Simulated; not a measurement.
# WSi (singlet): correlated methods under varied settings

What do other methods and options give for WSi (singlet) at this geometry, and how long do they take?

Computed with an electronic-structure code, Gaussian basis. Level: the settings change from run to run.

20 further runs of the same task are left out: 6 for a known fault of the program, 2 that didn't finish, 12 set aside as unsound or not needed.

## Step 1: The geometry

The geometry is a PBE0/def2-TZVP stationary point (not a proven minimum) of the parent state, kept for this charge and spin. No spin-orbit coupling is included. Elements past krypton take def2 core potentials.

2 atoms, charge 0, spin multiplicity 1.

Atoms are counted from 1 here; the program's logs count them from 0.

Bond lengths: W1–Si2 2.218 Å.

## Step 2: HF/def2-mTZVP

in.yaml reads:

```yaml
crystal:
  periodic: [false, false, false]
  atoms:
    - {symbol: W, position_ang: [0.000000, 0.000000, 0.000000]}
    - {symbol: Si, position_ang: [0.000000, 0.000000, 2.218234]}
basis:
  gaussian: {orbitals: def2-mTZVP}
magnetization: {spin_polarized: false}
hamiltonian: {xc: hf}
scf: {lower_state_search: off}
output: {forces: true, orbitals: {seedname: orbitals}}
```

Command:

```bash
dft run in.yaml --threads 1 --pin off --events-out ev --progress --plain --max-ram 2393MiB
```

The program printed:

```text
Functional definition: HF
  name "HF"
  cite "Fock, Z. Phys. 61, 126 (1930) doi:10.1007/BF01340294"
  parent pbe
  exchange = exact_x
  correlation = 0
these checks for a lower state are left out or cut short: stability, starts, cluster_reference, orbital_swaps, neighbouring_geometries, increment
591 factors; integrals over basis functions are off by at most 3.0e-4 eV
mean field evaluation 1: about -9659.5325 eV, gradient 2.6e1 eV
mean field evaluation 2: about -9659.5399 eV, gradient 2.6e1 eV
mean field evaluation 4: about -9661.7855 eV, gradient 2.1e0 eV
mean field evaluation 8: about -9661.8807 eV, gradient 1.8e-1 eV
mean field evaluation 16: about -9661.8824 eV, gradient 2.1e-6 eV
mean field -9661.88241781 eV, -355.0676297953 hartree, gradient 2.1e-6 eV, S^2 0.000000; 0 other end points of the search recorded, 0 dependent functions left out
the calculation of the forces begins
reference -9661.88241781 eV, -355.0676297953 hartree; 14, 14 occupied and 44, 44 virtual orbitals, 591 factors
Total energy: -9661.88241781 eV, -355.0676297953 hartree
Atom 0 at     0.000000     0.000000     0.000000 Å, force     0.000000    -0.000000     1.441722 eV/Å
Atom 1 at     0.000000     0.000000     2.218234 Å, force    -0.000000     0.000000    -1.441722 eV/Å
Dipole moment:     0.000000    -0.000000    -0.626780 e Å
Checks for a lower state left out: stability, starts, cluster_reference, orbital_swaps, neighbouring_geometries, increment
```

It took 0.6 s on 1 thread of Intel Xeon 6975P-C, shared host.

## Step 3: CCSD on RHF/def2-SVP

in.yaml reads:

```yaml
crystal:
  periodic: [false, false, false]
  atoms:
    - {symbol: W, position_ang: [0.000000, 0.000000, 0.000000]}
    - {symbol: Si, position_ang: [0.000000, 0.000000, 2.218234]}
basis:
  gaussian: {orbitals: def2-SVP}
magnetization: {spin_polarized: false}
correlation: {method: ccsd, electrons: all}
```

Launched as before.

The program printed:

```text
Functional definition: HF
  name "HF"
  cite "Fock, Z. Phys. 61, 126 (1930) doi:10.1007/BF01340294"
  parent pbe
  exchange = exact_x
  correlation = 0
483 factors; integrals over basis functions are off by at most 8.3e-4 eV
mean field evaluation 1: about -9657.4194 eV, gradient 2.5e1 eV
mean field evaluation 2: about -9657.4234 eV, gradient 2.5e1 eV
mean field evaluation 4: about -9659.4338 eV, gradient 1.9e0 eV
mean field evaluation 8: about -9659.5165 eV, gradient 1.8e-1 eV
mean field evaluation 16: about -9659.5155 eV, gradient 1.8e0 eV
mean field evaluation 32: about -9659.4313 eV, gradient 1.9e0 eV
mean field evaluation 64: about -9658.4730 eV, gradient 3.4e-4 eV
mean field evaluation 96: about -9659.1635 eV, gradient 1.3e-6 eV
mean field evaluation 128: about -9658.6532 eV, gradient 6.4e0 eV
mean field evaluation 160: about -9659.0045 eV, gradient 5.9e0 eV
mean field evaluation 192: about -9659.5252 eV, gradient 7.8e-2 eV
mean field evaluation 224: about -9659.1635 eV, gradient 9.2e-4 eV
mean field evaluation 256: about -9659.0722 eV, gradient 2.0e0 eV
mean field evaluation 288: about -9658.3794 eV, gradient 7.3e-2 eV
mean field evaluation 320: about -9658.4730 eV, gradient 2.3e-3 eV
mean field evaluation 352: about -9649.9279 eV, gradient 2.8e1 eV
mean field evaluation 384: about -9656.7565 eV, gradient 4.2e0 eV
mean field evaluation 416: about -9656.3032 eV, gradient 8.4e0 eV
mean field evaluation 448: about -9655.8435 eV, gradient 4.8e0 eV
mean field evaluation 480: about -9659.1635 eV, gradient 2.2e-4 eV
mean field evaluation 512: about -9658.3081 eV, gradient 3.4e0 eV
mean field evaluation 544: about -9657.9077 eV, gradient 2.2e0 eV
mean field evaluation 576: about -9655.1887 eV, gradient 4.1e0 eV
mean field evaluation 608: about -9658.3637 eV, gradient 2.7e0 eV
mean field evaluation 640: about -9658.4730 eV, gradient 1.5e-2 eV
mean field evaluation 672: about -9654.0299 eV, gradient 2.1e0 eV
mean field evaluation 704: about -9655.4646 eV, gradient 6.7e-1 eV
mean field evaluation 736: about -9655.2796 eV, gradient 1.3e-3 eV
mean field evaluation 768: about -9654.1072 eV, gradient 2.2e-1 eV
mean field evaluation 800: about -9659.5180 eV, gradient 3.2e-3 eV
mean field evaluation 832: about -9658.2037 eV, gradient 2.2e0 eV
mean field evaluation 864: about -9658.3782 eV, gradient 3.1e-1 eV
mean field evaluation 896: about -9655.2821 eV, gradient 2.1e-1 eV
mean field evaluation 928: about -9656.7091 eV, gradient 7.0e0 eV
mean field evaluation 960: about -9648.2936 eV, gradient 2.3e1 eV
mean field evaluation 992: about -9659.5180 eV, gradient 6.0e-3 eV
mean field evaluation 1024: about -9658.9677 eV, gradient 2.8e0 eV
mean field evaluation 1056: about -9659.0193 eV, gradient 1.9e-2 eV
mean field evaluation 1088: about -9651.8939 eV, gradient 2.6e1 eV
mean field evaluation 1120: about -9658.4388 eV, gradient 1.4e0 eV
mean field evaluation 1152: about -9655.8178 eV, gradient 2.6e0 eV
mean field evaluation 1184: about -9654.1078 eV, gradient 9.6e-6 eV
mean field -9659.52604963 eV, -354.9810348620 hartree, gradient 3.0e-6 eV, S^2 0.000000; 20 other end points of the search recorded, 0 dependent functions left out; unrestricted orbitals would lower it
determinant -9659.52604963 eV, -354.9810348620 hartree, with singles and doubles -9670.51545291 eV, -355.3848879836 hartree
determinant -9659.51801976 eV, -354.9807397698 hartree, with singles and doubles -9670.54461084 eV, -355.3859595179 hartree
determinant -9659.16352543 eV, -354.9677123435 hartree, with singles and doubles -9669.77413474 eV, -355.3576450434 hartree
determinant -9659.01927084 eV, -354.9624110851 hartree, with singles and doubles -9669.59525561 eV, -355.3510713565 hartree
determinant -9658.47304387 eV, -354.9423376140 hartree, with singles and doubles -9668.40901495 eV, -355.3074778163 hartree
determinant -9658.37973957 eV, -354.9389087443 hartree, with singles and doubles -9668.38694964 eV, -355.3066669313 hartree
determinant -9654.10783384 eV, -354.7819191044 hartree, with singles and doubles -9663.31964278 eV, -355.1204468390 hartree
determinant -9659.52604963 eV, -354.9810348620 hartree, with singles and doubles -9670.56921221 eV, -355.3868636016 hartree
determinant -9659.51801976 eV, -354.9807397698 hartree, with singles and doubles -9670.57971922 eV, -355.3872497268 hartree
unrestricted determinant -9661.37418175 eV, -355.0489524648 hartree, S^2 2.5351
reference -9659.51801976 eV, -354.9807397698 hartree; 14, 14 occupied and 36, 36 virtual orbitals, 483 factors
second order -11.63769108 eV of doubles, -0.00000000 eV of singles
cycle   1  -11.06170257 eV  change   -3.1e-6 eV  update   2.1e-6
WARN: the results are in doubt because among natural orbitals full CI differs from the method by -0.209 eV
Total energy: -9670.57972233 eV, -355.3872498412 hartree
In doubt: among natural orbitals full CI differs from the method by -0.209 eV
```

Wall time 8.5 s (1 thread of Intel Xeon 6975P-C, shared host).

From the report: correlation -11.0617 eV; T1 0.028; largest double amplitude 0.10. The program marks this result as in doubt; its last lines say why.

## Step 4: CASSCF(2,6)/def2-SVP

in.yaml reads:

```yaml
crystal:
  periodic: [false, false, false]
  atoms:
    - {symbol: W, position_ang: [0.000000, 0.000000, 0.000000]}
    - {symbol: Si, position_ang: [0.000000, 0.000000, 2.218234]}
basis:
  gaussian: {orbitals: def2-SVP, point_charges: [{charge: 0.50, position_ang: [4.157, 0.141, -0.046]}]}
correlation: {active_space: {window: {electrons: 2, orbitals: 6}, states: [{multiplicity: 1, weights: [1, 1, 1]}], root: 2}}
```

The command is unchanged.

The program printed:

```text
Functional definition: HF
  name "HF"
  cite "Fock, Z. Phys. 61, 126 (1930) doi:10.1007/BF01340294"
  parent pbe
  exchange = exact_x
  correlation = 0
827 factors; integrals over basis functions are off by at most 2.2e-7 eV
mean field evaluation 1: about -9657.7510 eV, gradient 2.4e1 eV
mean field evaluation 2: about -9657.7545 eV, gradient 2.4e1 eV
mean field evaluation 4: about -9659.4998 eV, gradient 2.2e0 eV
mean field evaluation 8: about -9659.5929 eV, gradient 2.2e-1 eV
mean field evaluation 16: about -9659.5987 eV, gradient 4.3e-2 eV
mean field evaluation 32: about -9659.5915 eV, gradient 7.4e-1 eV
mean field evaluation 64: about -9659.6050 eV, gradient 2.4e-3 eV
mean field evaluation 96: about -9659.4682 eV, gradient 3.1e0 eV
mean field evaluation 128: about -9659.1582 eV, gradient 1.5e-4 eV
mean field evaluation 160: about -9658.5921 eV, gradient 7.7e-1 eV
mean field evaluation 192: about -9656.2675 eV, gradient 3.3e1 eV
mean field evaluation 224: about -9659.6060 eV, gradient 6.7e-1 eV
mean field -9659.61577800 eV, -354.9843323186 hartree, gradient 2.7e-6 eV, S^2 0.000000; 17 other end points of the search recorded, 0 dependent functions left out
reference -9659.61577800 eV, -354.9843323186 hartree; 14, 14 occupied and 36, 36 virtual orbitals, 827 factors
state -9660.29424730 eV, -355.0092656056 hartree
state -9660.07357077 eV, -355.0011558927 hartree
state -9660.01126118 eV, -354.9988660574 hartree
the orbitals are reached from a further start. From the first start the search ends at -9659.91325232 eV, -354.9952642984 hartree
Total energy: -9660.01126118 eV, -354.9988660574 hartree
```

Run time: 11 s. Hardware: 1 thread of Intel Xeon 6975P-C, shared host.

From the report: 36 determinants; active occupations (of the averaged states) 1.24, 0.34, 0.33, 0.09, 0.00, 0.00.

## Step 5: All runs side by side

 † marks a result that the program doubts.

```
                                                                     level  correlated  functions  energy (eV)   time
                                                             HF/def2-mTZVP                     58   -9661.8824  0.6 s
                                                    CCSD on RHF/def2-SVP †         all         50   -9670.5797  8.5 s
CASSCF(2,6)/def2-SVP (excited root 2 of an average, beside a point charge)                     50   -9660.0113   11 s
```

## Step 6: Outcome

| quantity | value |
| --- | --- |
| runs | 3 |
| quickest | HF/def2-mTZVP, 0.6 s |
| slowest | CASSCF(2,6)/def2-SVP (excited root 2 of an average, beside a point charge), 11 s |

What this shows: Total energies in different bases, with other cores or another treatment of relativity can't be set against each other. CASSCF(2,6)/def2-SVP (excited root 2 of an average, beside a point charge) took 18 times as long as HF/def2-mTZVP; the jobs differ in more than the method.
